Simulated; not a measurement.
# C₈H₁₂Si: single points with varied inputs, part 2 of 2

Gaussian basis; the settings change from run to run.

**8. r2SCANh/aug-cc-pVDZ**

Set apart from the defaults: D3(BJ) with three-body dispersion.

in.yaml reads:

```yaml
crystal:
  periodic: [false, false, false]
  atoms:
    - {symbol: C, position_ang: [-2.290319, 0.634740, 1.034139]}
    - {symbol: C, position_ang: [-1.600312, 0.583347, -0.102246]}
    - {symbol: Si, position_ang: [0.204457, 0.123193, -0.235548]}
    - {symbol: C, position_ang: [0.714080, -1.070616, 1.106879]}
    - {symbol: C, position_ang: [-0.080905, -1.990438, 1.647439]}
    - {symbol: C, position_ang: [0.513738, -0.655677, -1.904369]}
    - {symbol: C, position_ang: [0.896642, -1.916888, -2.083282]}
    - {symbol: C, position_ang: [1.244853, 1.668569, -0.106824]}
    - {symbol: C, position_ang: [0.763274, 2.872310, 0.190521]}
    - {symbol: H, position_ang: [-3.336872, 0.927137, 1.062598]}
    - {symbol: H, position_ang: [-1.838109, 0.383608, 1.989457]}
    - {symbol: H, position_ang: [-2.122594, 0.847769, -1.021746]}
    - {symbol: H, position_ang: [1.743926, -1.023425, 1.460705]}
    - {symbol: H, position_ang: [-1.119771, -2.096359, 1.347526]}
    - {symbol: H, position_ang: [0.267448, -2.677203, 2.414643]}
    - {symbol: H, position_ang: [0.375570, -0.034997, -2.790506]}
    - {symbol: H, position_ang: [1.067053, -2.336729, -3.071248]}
    - {symbol: H, position_ang: [1.052526, -2.586558, -1.241990]}
    - {symbol: H, position_ang: [2.316157, 1.580048, -0.291276]}
    - {symbol: H, position_ang: [1.399081, 3.751307, 0.257522]}
    - {symbol: H, position_ang: [-0.294523, 3.027364, 0.384509]}
basis:
  gaussian: {orbitals: aug-cc-pVDZ}
hamiltonian: {xc: {name: r2SCANh}, dispersion: d3bjatm}
```

Run with:

```sh
> dft run in.yaml --threads 2 --pin off --events-out ev --progress --plain --max-ram 32768MiB --backend cuda --devices 0, --max-vram 18GiB
```

The log of the run, cut to the lines that bear on the results:

```text
Functional definition: r2SCANh
  name "r2SCANh"
  cite "Bursch, Neugebauer, Ehlert & Grimme, J. Chem. Phys. 156, 134105 (2022) doi:10.1063/5.0086040"
  cite "Furness, Kaplan, Ning, Perdew & Sun, J. Phys. Chem. Lett. 11, 8208 (2020) doi:10.1021/acs.jpclett.0c02405"
  cite "Furness, Kaplan, Ning, Perdew & Sun, J. Phys. Chem. Lett. 11, 9248 (2020) doi:10.1021/acs.jpclett.0c03077"
  parent r2scan
[...]
2935 factors; their error is unknown
[...]
mean field -16361.50782970 eV, -601.2743225130 hartree, gradient 1.4e-5 eV, S^2 0.000000; 0 other end points of the search recorded, 0 dependent functions left out
reference -16361.50788981 eV, -601.2743247220 hartree; 37, 37 occupied and 282, 282 virtual orbitals, 2935 factors
Total energy: -16361.71445868 eV, -601.2819159881 hartree
```

Run time: 9 s. Hardware: 1 × H100 (card shared with other runs) with 2 threads of AMD EPYC 7R13, shared host.

**9. rPW86-PBE/aug-pcseg-2**

Options: finite nuclei.

in.yaml, as its differences from that of step 8:

```diff
@@ -25,3 +25,4 @@
 basis:
-  gaussian: {orbitals: aug-cc-pVDZ}
-hamiltonian: {xc: {name: r2SCANh}, dispersion: d3bjatm}
+  gaussian: {orbitals: aug-pcseg-2, nuclear_model: gaussian}
+hamiltonian: {xc: {name: rPW86-PBE}}
+output: {forces: true}
```

The command is unchanged.

The log of the run, cut to the lines that bear on the results:

```text
Functional definition: rPW86-PBE
  name "rPW86-PBE"
  cite "Murray, Lee & Langreth, J. Chem. Theory Comput. 5, 2754 (2009) doi:10.1021/ct900365q"
  cite "Perdew, Burke & Ernzerhof, Phys. Rev. Lett. 77, 3865 (1996) doi:10.1103/PhysRevLett.77.3865"
  parent pbe
[...]
2686 factors; their error is unknown
[...]
mean field -16399.19458021 eV, -602.6592850493 hartree, gradient 2.3e-5 eV, S^2 0.000000; 0 other end points of the search recorded, 0 dependent functions left out
[...]
reference -16399.19481113 eV, -602.6592935357 hartree; 37, 37 occupied and 657, 657 virtual orbitals, 2686 factors
Total energy: -16399.19481113 eV, -602.6592935357 hartree
Atom 0 at    -2.290319     0.634740     1.034139 Å, force    -0.274746     0.033480     0.364443 eV/Å
Atom 1 at    -1.600312     0.583347    -0.102246 Å, force     0.056884     0.017558    -0.344177 eV/Å
[...]
Atom 11 at    -2.122594     0.847769    -1.021746 Å, force    -0.045074     0.023471    -0.095451 eV/Å
Atom 12 at     1.743926    -1.023425     1.460705 Å, force     0.103583     0.011430     0.030186 eV/Å
Atom 13 at    -1.119771    -2.096359     1.347526 Å, force    -0.088718    -0.040354     0.005283 eV/Å
Atom 14 at     0.267448    -2.677203     2.414643 Å, force     0.003053    -0.077422     0.071840 eV/Å
Atom 15 at     0.375570    -0.034997    -2.790506 Å, force    -0.018625     0.069873    -0.081648 eV/Å
Atom 16 at     1.067053    -2.336729    -3.071248 Å, force     0.021965    -0.066022    -0.077698 eV/Å
Atom 17 at     1.052526    -2.586558    -1.241990 Å, force     0.025990    -0.088905     0.039222 eV/Å
Atom 18 at     2.316157     1.580048    -0.291276 Å, force     0.105253    -0.020227    -0.018488 eV/Å
Atom 19 at     1.399081     3.751307     0.257522 Å, force     0.034195     0.097571     0.014306 eV/Å
Atom 20 at    -0.294523     3.027364     0.384509 Å, force    -0.078463     0.058777     0.021080 eV/Å
Dipole moment:    -0.025091    -0.014943     0.028962 e Å
```

Run time: 12 s. Hardware: 1 × H100 (card shared with other runs) with 2 threads of AMD EPYC 7R13, shared host; peak host memory 1.3 GiB.

Largest force 0.462 eV/Å, dipole 0.20 D.

**10. HSE06/cc-pVTZ**

Set apart from the defaults: charge +1, multiplicity 2, the search for lower states set to off.

in.yaml, as its differences from that of step 9:

```diff
@@ -25,4 +25,7 @@
 basis:
-  gaussian: {orbitals: aug-pcseg-2, nuclear_model: gaussian}
-hamiltonian: {xc: {name: rPW86-PBE}}
+  gaussian: {orbitals: cc-pVTZ}
+total_charge: 1
+magnetization: {spin_polarized: true, initial_magnetization: 1}
+hamiltonian: {xc: {name: HSE06}}
+scf: {lower_state_search: off}
 output: {forces: true}
```

The command is unchanged.

The log of the run:

```text
Functional definition: HSE06
  name "HSE06"
  cite "Heyd, Scuseria & Ernzerhof, J. Chem. Phys. 118, 8207 (2003) doi:10.1063/1.1564060"
  cite "Krukau, Vydrov, Izmaylov & Scuseria, J. Chem. Phys. 125, 224106 (2006) doi:10.1063/1.2404663"
  cite "Heyd & Scuseria, J. Chem. Phys. 120, 7274 (2004) doi:10.1063/1.1668634"
  cite "Ernzerhof & Perdew, J. Chem. Phys. 109, 3313 (1998) doi:10.1063/1.476928"
  cite "Perdew, Burke & Ernzerhof, Phys. Rev. Lett. 77, 3865 (1996) doi:10.1103/PhysRevLett.77.3865"
  parent pbe
  parameter a = 0.25
  parameter omega = 0.11/bohr
  # The whole range is PBE's own exchange, as in plane waves. The composition of these papers is wPBEh.
  exchange = pbe_x - a*pbe_x_sr(omega) + a*exact_x_sr(omega)
  correlation = pbe_c
these checks for a lower state are left out or cut short: stability, starts, cluster_reference, orbital_swaps, neighbouring_geometries, increment
2388 factors; their error is unknown
177 factors; integrals over basis functions are off by at most 2.6e-7 eV
mean field evaluation 1: about -16326.1394 eV, gradient 6.6e1 eV
mean field evaluation 2: about -16318.3950 eV, gradient 7.3e1 eV
mean field evaluation 4: about -16344.9552 eV, gradient 1.5e1 eV
mean field evaluation 8: about -16346.6029 eV, gradient 1.9e0 eV
mean field evaluation 16: about -16346.6273 eV, gradient 1.3e-1 eV
mean field evaluation 32: about -16346.6453 eV, gradient 3.1e-4 eV
mean field -16346.64533342 eV, -600.7281358491 hartree, gradient 3.9e-6 eV, S^2 0.756610; 0 other end points of the search recorded, 0 dependent functions left out
the calculation of the forces begins
reference -16346.64538662 eV, -600.7281378041 hartree; 37, 36 occupied and 405, 406 virtual orbitals, 2388 factors
Total energy: -16346.64538662 eV, -600.7281378041 hartree
Atom 0 at    -2.290319     0.634740     1.034139 Å, force    -0.192420     0.002277     0.546974 eV/Å
Atom 1 at    -1.600312     0.583347    -0.102246 Å, force     0.153014     0.114980    -0.635706 eV/Å
Atom 2 at     0.204457     0.123193    -0.235548 Å, force    -0.951511    -0.531347     1.091246 eV/Å
Atom 3 at     0.714080    -1.070616     1.106879 Å, force     0.544007     0.277312    -0.154057 eV/Å
Atom 4 at    -0.080905    -1.990438     1.647439 Å, force    -0.411525    -0.342344     0.135228 eV/Å
Atom 5 at     0.513738    -0.655677    -1.904369 Å, force     0.020692     0.629917    -0.605832 eV/Å
Atom 6 at     0.896642    -1.916888    -2.083282 Å, force     0.419755    -0.846398     0.200753 eV/Å
Atom 7 at     1.244853     1.668569    -0.106824 Å, force     0.794891    -0.211491    -0.339047 eV/Å
Atom 8 at     0.763274     2.872310     0.190521 Å, force    -0.644995     0.750042     0.063360 eV/Å
Atom 9 at    -3.336872     0.927137     1.062598 Å, force    -0.021145    -0.193488    -0.032162 eV/Å
Atom 10 at    -1.838109     0.383608     1.989457 Å, force     0.022797     0.167128     0.071402 eV/Å
Atom 11 at    -2.122594     0.847769    -1.021746 Å, force     0.088938     0.134133     0.013480 eV/Å
Atom 12 at     1.743926    -1.023425     1.460705 Å, force     0.031985    -0.066194    -0.148625 eV/Å
Atom 13 at    -1.119771    -2.096359     1.347526 Å, force     0.010473    -0.150969    -0.104069 eV/Å
Atom 14 at     0.267448    -2.677203     2.414643 Å, force    -0.056446     0.150864     0.115416 eV/Å
Atom 15 at     0.375570    -0.034997    -2.790506 Å, force     0.259995     0.229393     0.149508 eV/Å
Atom 16 at     1.067053    -2.336729    -3.071248 Å, force    -0.355762    -0.026729    -0.047293 eV/Å
Atom 17 at     1.052526    -2.586558    -1.241990 Å, force     0.223935     0.034033    -0.095331 eV/Å
Atom 18 at     2.316157     1.580048    -0.291276 Å, force    -0.094099    -0.128130    -0.337368 eV/Å
Atom 19 at     1.399081     3.751307     0.257522 Å, force     0.113875    -0.110818     0.320392 eV/Å
Atom 20 at    -0.294523     3.027364     0.384509 Å, force     0.043547     0.117828    -0.208268 eV/Å
Dipole moment:     0.100349     0.062442    -0.116036 e Å
Checks for a lower state left out: stability, starts, cluster_reference, orbital_swaps, neighbouring_geometries, increment
```

Wall time 15 s (1 × H100 (card shared with other runs) with 2 threads of AMD EPYC 7R13, shared host); peak host memory 1.3 GiB.

Largest force 1.542 eV/Å, ⟨S²⟩ 0.757.

**11. The runs in one table**

```tsv
level	charge	multiplicity	geometry	functions	energy (eV)	time
PBE-QIDH/6-31++G**	0	1	relaxed, point charge	247	-16347.790	28 s
RPA/def2-mTZVP	-1	2	relaxed	210	-16347.293	64 s
B97M-V/cc-pVTZ-DK	0	3	relaxed	442	-16384.261	46 s
B97/ANO-RCC-VTZP	0	1	scaled	442	-16365.445	2.2 min
r2SCANh/STO-3G	1	2	shaken	61	-16152.668	35 s
rPW86-PBE/6-31G	1	2	shaken	109	-16383.361	60 s
r2SCANh/aug-cc-pVDZ	0	1	relaxed	319	-16361.714	9 s
rPW86-PBE/aug-pcseg-2	0	1	relaxed	694	-16399.195	12 s
HSE06/cc-pVTZ	1	2	relaxed	442	-16346.645	15 s
```

**12. What came out**

What follows sums up all 2 parts.

| quantity | value |
| --- | --- |
| runs | 9 |
| quickest | r2SCANh/aug-cc-pVDZ, 9 s |
| slowest | B97/ANO-RCC-VTZP, 2.2 min |
| spread of total energies, same state and geometry | 37.5 eV |

In words: Run time spans a factor of 15, from r2SCANh/aug-cc-pVDZ to B97/ANO-RCC-VTZP. The jobs differ in tasks and options as well as level. Total energies at one charge and spin differ by 37 eV between levels, so only differences within one level mean anything. At the PBE0-D4/def2-TZVP geometry and in the same state, runs without warnings or point charges leave forces up to 0.46 eV/Å (rPW86-PBE/aug-pcseg-2), against 4.7 eV/Å where the atoms were moved.
